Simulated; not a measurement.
# CdF2: single points about a listed cell

A set of self-consistent runs on CdF2 under further strains and shifts, swapped elements, distortions that keep the symmetry, other functionals, to map its energy surface near the listed cell.

Computed with an electronic-structure code (DFT PBEsol, scalar-relativistic, plane waves, PAW, unless a step's input says otherwise).

1 further run of the same task is left out (set aside as unsound or not needed).

## (1) The structure to begin with

The structure is cubic, space group Fm-3m (No. 225). The conventional cell has a = 5.388 Å, b = 5.388 Å, c = 5.388 Å, α = 90.00°, β = 90.00°, γ = 90.00°. Around Cd (site symmetry m-3m) lie 8 F at 2.33 Å. F (site symmetry -43m) has 4 Cd at 2.33 Å as nearest neighbours.

Structure file:

```xyz
3
Lattice="0.0000 2.6940 2.6940 2.6940 0.0000 2.6940 2.6940 2.6940 0.0000" Properties=species:S:1:pos:R:3 pbc="T T T"
Cd    0.0000    0.0000    0.0000
F     1.3470    1.3470    1.3470
F     4.0410    4.0410    4.0410
```

The structure comes from the Crystallography Open Database.

## (2) A change within the space group

The change: strain xx, yy, zz, yz, xz, xy = +0.5, +0.5, +0.5, +0.0, +0.0, +0.0 %.

Contents of input.yaml:

```yaml
crystal:
  lattice:
    - [0.0, 2.70768552, 2.70768552]
    - [2.70768552, 0.0, 2.70768552]
    - [2.70768552, 2.70768552, 0.0]
  atoms:
    - { symbol: Cd, position: [0.0, 0.0, 0.0] }
    - { symbol: F, position: [0.25, 0.25, 0.25] }
    - { symbol: F, position: [0.75, 0.75, 0.75] }
basis:
  ecutwfc: 420
kpoints:
  mp_grid: { grid: [8, 8, 8] }
hamiltonian:
  xc: pbesol
scf:
  occupations: { method: gaussian, width: 0.02 }
output:
  forces: true
  stress: true
  eigenvalues: true
```

On the command line:

```console
$ dft run input.yaml --threads 1 --pin off --max-ram 1331MiB --backend cpu --events-out ev --progress --plain --runs-dir out
```

The log of the run (excerpt; [...] marks lines left out):

```text
Warning: RAYON_NUM_THREADS=1 ignored (pool sized by the plan → 1); use --threads N
[...]
Pseudopotentials: kind: paw
Pseudopotential: Cd, paw, valence charge 20, recommended cutoff 420 eV (normal), Cd.paw
Pseudopotential: F, paw, valence charge 7, recommended cutoff 420 eV (normal), F.paw
Functional definition: PBEsol
[...]
Crystal: 3 atoms, lattice volume = 39.703 Å³
Basis set: ecut = 420 eV, 749 PW (Γ), exchange–correlation on 54×54×54 points (8 copies of the dense FFT grid, shifted against one another)
Bands: 21, of which v1, the nominal top of the filled ones, is band 17 counted from 1 (16 counted from 0)
Symmetry: 48 space group operations
Space group: Fm-3m (ITA 225), of the structure as read, at distance tolerance 3.4e-5 Å
k-points: 29 of 512
[...]
SCF iter   1: F=—  HF=-9785.879887 eV  |F-HF|=—  |Δ(HF+E_count)|=         —  Δρ=1.66e-2  dr2=7.10e-2  ethr=1.77e-3  ⟨swp⟩=5.2  Hψ=2532  notcnv=0
[...]
SCF iter   6: F=-9785.859773 eV  HF=-9785.859773 eV  |F-HF|=3.92e-9  |Δ(HF+E_count)|=   7.47e-8  Δρ=2.91e-6  dr2=9.82e-10  ethr=7.20e-11  ⟨swp⟩=2.0  Hψ=2033  notcnv=0
[...]
SCF converged after 6 iterations
Free energy (F): -9785.859773 eV
[...]
E sigma→0 (E₀):  -9785.859773 eV
Fermi energy:    7.523505 eV
[...]
--- Forces (eV/Å), atoms counted from 1 ---
  atom   1  Cd    -0.00000000     0.00000000     0.00000000
  atom   2  F     -0.00000000     0.00000000     0.00000000
  atom   3  F      0.00000000    -0.00000000    -0.00000000
[...]
--- Stress (GPa, compression-positive) ---
       -1.813950       0.000000      -0.000000
        0.000000      -1.813950       0.000000
        0.000000      -0.000000      -1.813950
  P = ⅓ Tr σ = -1.8139 GPa (-18.139 kbar)
--- Band table (eV; the first three rows and the last of 29) ---
  k-point 0: bands = ["-92.2043", "-53.3383", "-53.3383", "-53.3383", "-14.5452", "-13.4579", "0.5070", "0.5070", "0.5070", "1.6900", "1.6900", "5.1213", "5.1213", "5.1213", "5.5743", "5.5743", "5.5743", "8.9653", "18.5152", "18.5152", "18.5152"]
[...]
```

It took 4.8 s on 1 thread of an x86-64 CPU, shared host; peak memory 0.32 GiB.

## (3) A distortion that keeps the symmetry

Against the listed cell: strain xx, yy, zz, yz, xz, xy = -2.9, -2.9, -2.9, +0.0, +0.0, +0.0 %.

input.yaml, as its differences from that of step 2:

```diff
@@ -2,5 +2,5 @@
   lattice:
-    - [0.0, 2.70768552, 2.70768552]
-    - [2.70768552, 0.0, 2.70768552]
-    - [2.70768552, 2.70768552, 0.0]
+    - [0.0, 2.61463476, 2.61463476]
+    - [2.61463476, 0.0, 2.61463476]
+    - [2.61463476, 2.61463476, 0.0]
   atoms:
```

On the command line:

```console
$ dft run input.yaml --threads 1 --pin off --max-ram 1331MiB --backend cpu --events-out ev --progress --plain --runs-dir out
```

The log of the run (excerpt; [...] marks lines left out):

```text
Warning: RAYON_NUM_THREADS=1 ignored (pool sized by the plan → 1); use --threads N
[...]
[... 4 set-up lines as earlier in the session ...]
[...]
Crystal: 3 atoms, lattice volume = 35.749 Å³
Basis set: ecut = 420 eV, 725 PW (Γ), exchange–correlation on 50×50×50 points (8 copies of the dense FFT grid, shifted against one another)
Bands: 21, of which v1, the nominal top of the filled ones, is band 17 counted from 1 (16 counted from 0)
[... 1 set-up line as earlier in the session ...]
Space group: Fm-3m (ITA 225), of the structure as read, at distance tolerance 3.3e-5 Å
k-points: 29 of 512
[...]
SCF iter   1: F=—  HF=-9785.772906 eV  |F-HF|=—  |Δ(HF+E_count)|=         —  Δρ=1.68e-2  dr2=6.39e-2  ethr=1.77e-3  ⟨swp⟩=5.2  Hψ=2522  notcnv=0
[...]
SCF iter   6: F=-9785.754246 eV  HF=-9785.754246 eV  |F-HF|=5.64e-9  |Δ(HF+E_count)|=   1.51e-7  Δρ=3.06e-6  dr2=8.71e-10  ethr=9.97e-11  ⟨swp⟩=2.0  Hψ=2057  notcnv=0
[...]
SCF converged after 6 iterations
Free energy (F): -9785.754246 eV
[...]
E sigma→0 (E₀):  -9785.754246 eV
Fermi energy:    9.392209 eV
[...]
--- Forces (eV/Å), atoms counted from 1 ---
  atom   1  Cd    -0.00000000     0.00000000    -0.00000000
  atom   2  F     -0.00000000    -0.00000000    -0.00000000
  atom   3  F      0.00000000     0.00000000    -0.00000000
[...]
--- Stress (GPa, compression-positive) ---
       11.696654       0.000000       0.000000
       -0.000000      11.696654      -0.000000
       -0.000000      -0.000000      11.696654
  P = ⅓ Tr σ = 11.6967 GPa (116.967 kbar)
--- Band table (eV; the first three rows and the last of 29) ---
  k-point 0: bands = ["-90.3449", "-51.4914", "-51.4914", "-51.4914", "-13.5028", "-12.0925", "1.7745", "1.7745", "1.7745", "3.4629", "3.4629", "6.5082", "6.5082", "6.5082", "7.4089", "7.4089", "7.4089", "11.0160", "20.6564", "20.6564", "20.6564"]
[...]
```

It took 4.3 s on 1 thread of an x86-64 CPU, shared host; peak memory 0.31 GiB.

## (4) A change within the space group

Against the listed cell: strain xx, yy, zz, yz, xz, xy = +0.6, +0.6, +0.6, +0.0, +0.0, +0.0 %.

input.yaml, as its differences from that of step 3:

```diff
@@ -2,5 +2,5 @@
   lattice:
-    - [0.0, 2.61463476, 2.61463476]
-    - [2.61463476, 0.0, 2.61463476]
-    - [2.61463476, 2.61463476, 0.0]
+    - [0.0, 2.71048728, 2.71048728]
+    - [2.71048728, 0.0, 2.71048728]
+    - [2.71048728, 2.71048728, 0.0]
   atoms:
@@ -21 +21,2 @@
   eigenvalues: true
+  populations: true
```

On the command line:

```console
$ dft run input.yaml --threads 1 --pin off --max-ram 1331MiB --backend cpu --events-out ev --progress --plain --runs-dir out
```

The log of the run (excerpt; [...] marks lines left out):

```text
Warning: RAYON_NUM_THREADS=1 ignored (pool sized by the plan → 1); use --threads N
[...]
[... 4 set-up lines as earlier in the session ...]
[...]
Crystal: 3 atoms, lattice volume = 39.826 Å³
Basis set: ecut = 420 eV, 749 PW (Γ), exchange–correlation on 54×54×54 points (8 copies of the dense FFT grid, shifted against one another)
Bands: 21, of which v1, the nominal top of the filled ones, is band 17 counted from 1 (16 counted from 0)
[... 2 set-up lines as earlier in the session ...]
k-points: 29 of 512
[...]
SCF iter   1: F=—  HF=-9785.878331 eV  |F-HF|=—  |Δ(HF+E_count)|=         —  Δρ=1.66e-2  dr2=7.12e-2  ethr=1.77e-3  ⟨swp⟩=5.1  Hψ=2539  notcnv=0
[...]
SCF converged after 6 iterations
Free energy (F): -9785.858188 eV
[...]
E sigma→0 (E₀):  -9785.858188 eV
Fermi energy:    7.471891 eV
[...]
--- Forces (eV/Å), atoms counted from 1 ---
  atom   1  Cd    -0.00000000     0.00000000    -0.00000000
  atom   2  F      0.00000000     0.00000000    -0.00000000
  atom   3  F      0.00000000    -0.00000000    -0.00000000
[...]
--- Stress (GPa, compression-positive) ---
       -2.119078       0.000000       0.000000
       -0.000000      -2.119078      -0.000000
        0.000000       0.000000      -2.119078
  P = ⅓ Tr σ = -2.1191 GPa (-21.191 kbar)
--- Band table (eV; the first three rows and the last of 29) ---
  k-point 0: bands = ["-92.2570", "-53.3906", "-53.3906", "-53.3906", "-14.5746", "-13.4959", "0.4698", "0.4698", "0.4698", "1.6396", "1.6396", "5.0828", "5.0828", "5.0828", "5.5243", "5.5243", "5.5243", "8.9083", "18.4545", "18.4545", "18.4545"]
[...]
--- Löwdin populations: 3 sites ---
  site symbol       q [e]
     0     Cd     18.4659
     1      F      7.6947
     2      F      7.6947
  spilling = 0.004254 (of n_electrons = 34.000000)
```

Wall time 5.3 s (1 thread of an x86-64 CPU, shared host); peak memory 0.32 GiB.

By site:

| atom | Löwdin electrons |
| --- | --- |
| Cd1 | 18.47 |
| F2 | 7.69 |
| F3 | 7.69 |

## (5) Changed: n_extra_bands 16

input.yaml, as its differences from that of step 4:

```diff
@@ -17,6 +17,6 @@
   occupations: { method: gaussian, width: 0.02 }
+  n_extra_bands: 16
 output:
   forces: true
+  eigenvalues: true
   stress: true
-  eigenvalues: true
-  populations: true
```

On the command line:

```console
$ dft run input.yaml --threads 1 --pin off --max-ram 1331MiB --backend cpu --events-out ev --progress --plain --runs-dir out
```

The log of the run (excerpt; [...] marks lines left out):

```text
Warning: RAYON_NUM_THREADS=1 ignored (pool sized by the plan → 1); use --threads N
scf.n_extra_bands = 16 over 17 filled bands (N_el = 34.0): the run solves 33 bands
[...]
[... 4 set-up lines as earlier in the session ...]
[...]
Crystal: 3 atoms, lattice volume = 39.826 Å³
Basis set: ecut = 420 eV, 749 PW (Γ), exchange–correlation on 54×54×54 points (8 copies of the dense FFT grid, shifted against one another)
Bands: 33, of which v1, the nominal top of the filled ones, is band 17 counted from 1 (16 counted from 0)
[... 2 set-up lines as earlier in the session ...]
k-points: 29 of 512
[...]
SCF iter   1: F=—  HF=-9785.878726 eV  |F-HF|=—  |Δ(HF+E_count)|=         —  Δρ=1.67e-2  dr2=7.16e-2  ethr=1.77e-3  ⟨swp⟩=5.1  Hψ=4194  notcnv=0  defer=44
[...]
SCF iter   6: F=-9785.858188 eV  HF=-9785.858188 eV  |F-HF|=3.59e-9  |Δ(HF+E_count)|=   7.49e-8  Δρ=2.77e-6  dr2=9.35e-10  ethr=7.36e-11  ⟨swp⟩=6.9  Hψ=4599  notcnv=0
[...]
SCF converged after 6 iterations
Free energy (F): -9785.858188 eV
[...]
E sigma→0 (E₀):  -9785.858188 eV
Fermi energy:    7.471891 eV
[...]
--- Forces (eV/Å), atoms counted from 1 ---
  atom   1  Cd    -0.00000000     0.00000000     0.00000000
  atom   2  F      0.00000000    -0.00000000     0.00000000
  atom   3  F      0.00000000    -0.00000000     0.00000000
[...]
--- Stress (GPa, compression-positive) ---
       -2.119080       0.000000      -0.000000
        0.000000      -2.119080       0.000000
        0.000000      -0.000000      -2.119080
  P = ⅓ Tr σ = -2.1191 GPa (-21.191 kbar)
--- Band table (eV; the first three rows and the last of 29) ---
[...]
```

It took 5.5 s on 1 thread of an x86-64 CPU, shared host; peak memory 0.32 GiB.

| run | ending | energy change | pressure (GPa) | gap (eV) | force (eV/Å) | cycles | time |
| --- | --- | --- | --- | --- | --- | --- | --- |
| step 4 | converged | 0 | -2.1 | 2.87 | 0.00 | 6 | 5.3 s |
| variant | converged | 0.0 meV/atom | -2.1 | 2.87 | 0.00 | 6 | 5.5 s |

Energy and cycle count are those of the reference, so the change (band count) left the result and the number of cycles as they were.

## (6) One element swapped: Cd → Hg, first probe

Against the listed cell: Hg takes all sites of Cd, and lengths are scaled by 0.972 as a first guess of the size; strain xx, yy, zz, yz, xz, xy = -0.1, -0.1, -0.1, +0.0, +0.0, +0.0 %.

Contents of input.yaml:

```yaml
crystal:
  lattice:
    - [0.0, 2.6164616679, 2.6164616679]
    - [2.6164616679, 0.0, 2.6164616679]
    - [2.6164616679, 2.6164616679, 0.0]
  atoms:
    - { symbol: Hg, position: [0.0, 0.0, 0.0] }
    - { symbol: F, position: [0.25, 0.25, 0.25] }
    - { symbol: F, position: [0.75, 0.75, 0.75] }
basis:
  ecutwfc: 420
kpoints:
  mp_grid: { grid: [6, 6, 6] }
hamiltonian:
  xc: pbesol
scf:
  occupations: { method: gaussian, width: 0.1 }
output:
  forces: true
  stress: true
  eigenvalues: true
```

On the command line:

```console
$ dft run input.yaml --threads 1 --pin off --max-ram 1331MiB --backend cpu --events-out ev --progress --plain --runs-dir out
```

The log of the run (excerpt; [...] marks lines left out):

```text
[...]
SCF converged after 6 iterations
Free energy (F): -15267.058523 eV
[...]
E sigma→0 (E₀):  -15267.058523 eV
Fermi energy:    10.761942 eV
[...]
--- Forces (eV/Å), atoms counted from 1 ---
  atom   1  Hg    -0.00000000     0.00000000    -0.00000000
  atom   2  F      0.00000000    -0.00000000     0.00000000
  atom   3  F      0.00000000    -0.00000000     0.00000000
[...]
--- Stress (GPa, compression-positive) ---
       26.487930       0.000000       0.000000
       -0.000000      26.487930      -0.000000
        0.000000      -0.000000      26.487930
  P = ⅓ Tr σ = 26.4879 GPa (264.879 kbar)
--- Band table (eV; the first three rows and the last of 16) ---
  k-point 0: bands = ["-101.2278", "-49.7418", "-49.7418", "-49.7418", "-12.2783", "-10.8153", "3.6031", "3.6031", "3.6031", "6.5612", "6.5612", "7.7857", "7.7857", "7.7857", "10.3699", "10.3699", "10.3699", "11.1401", "22.1664", "22.1664", "22.1664"]
[...]
```

Wall time 3.1 s (1 thread of an x86-64 CPU, shared host); peak memory 0.3 GiB.

(Continued in part 2 of 2.)
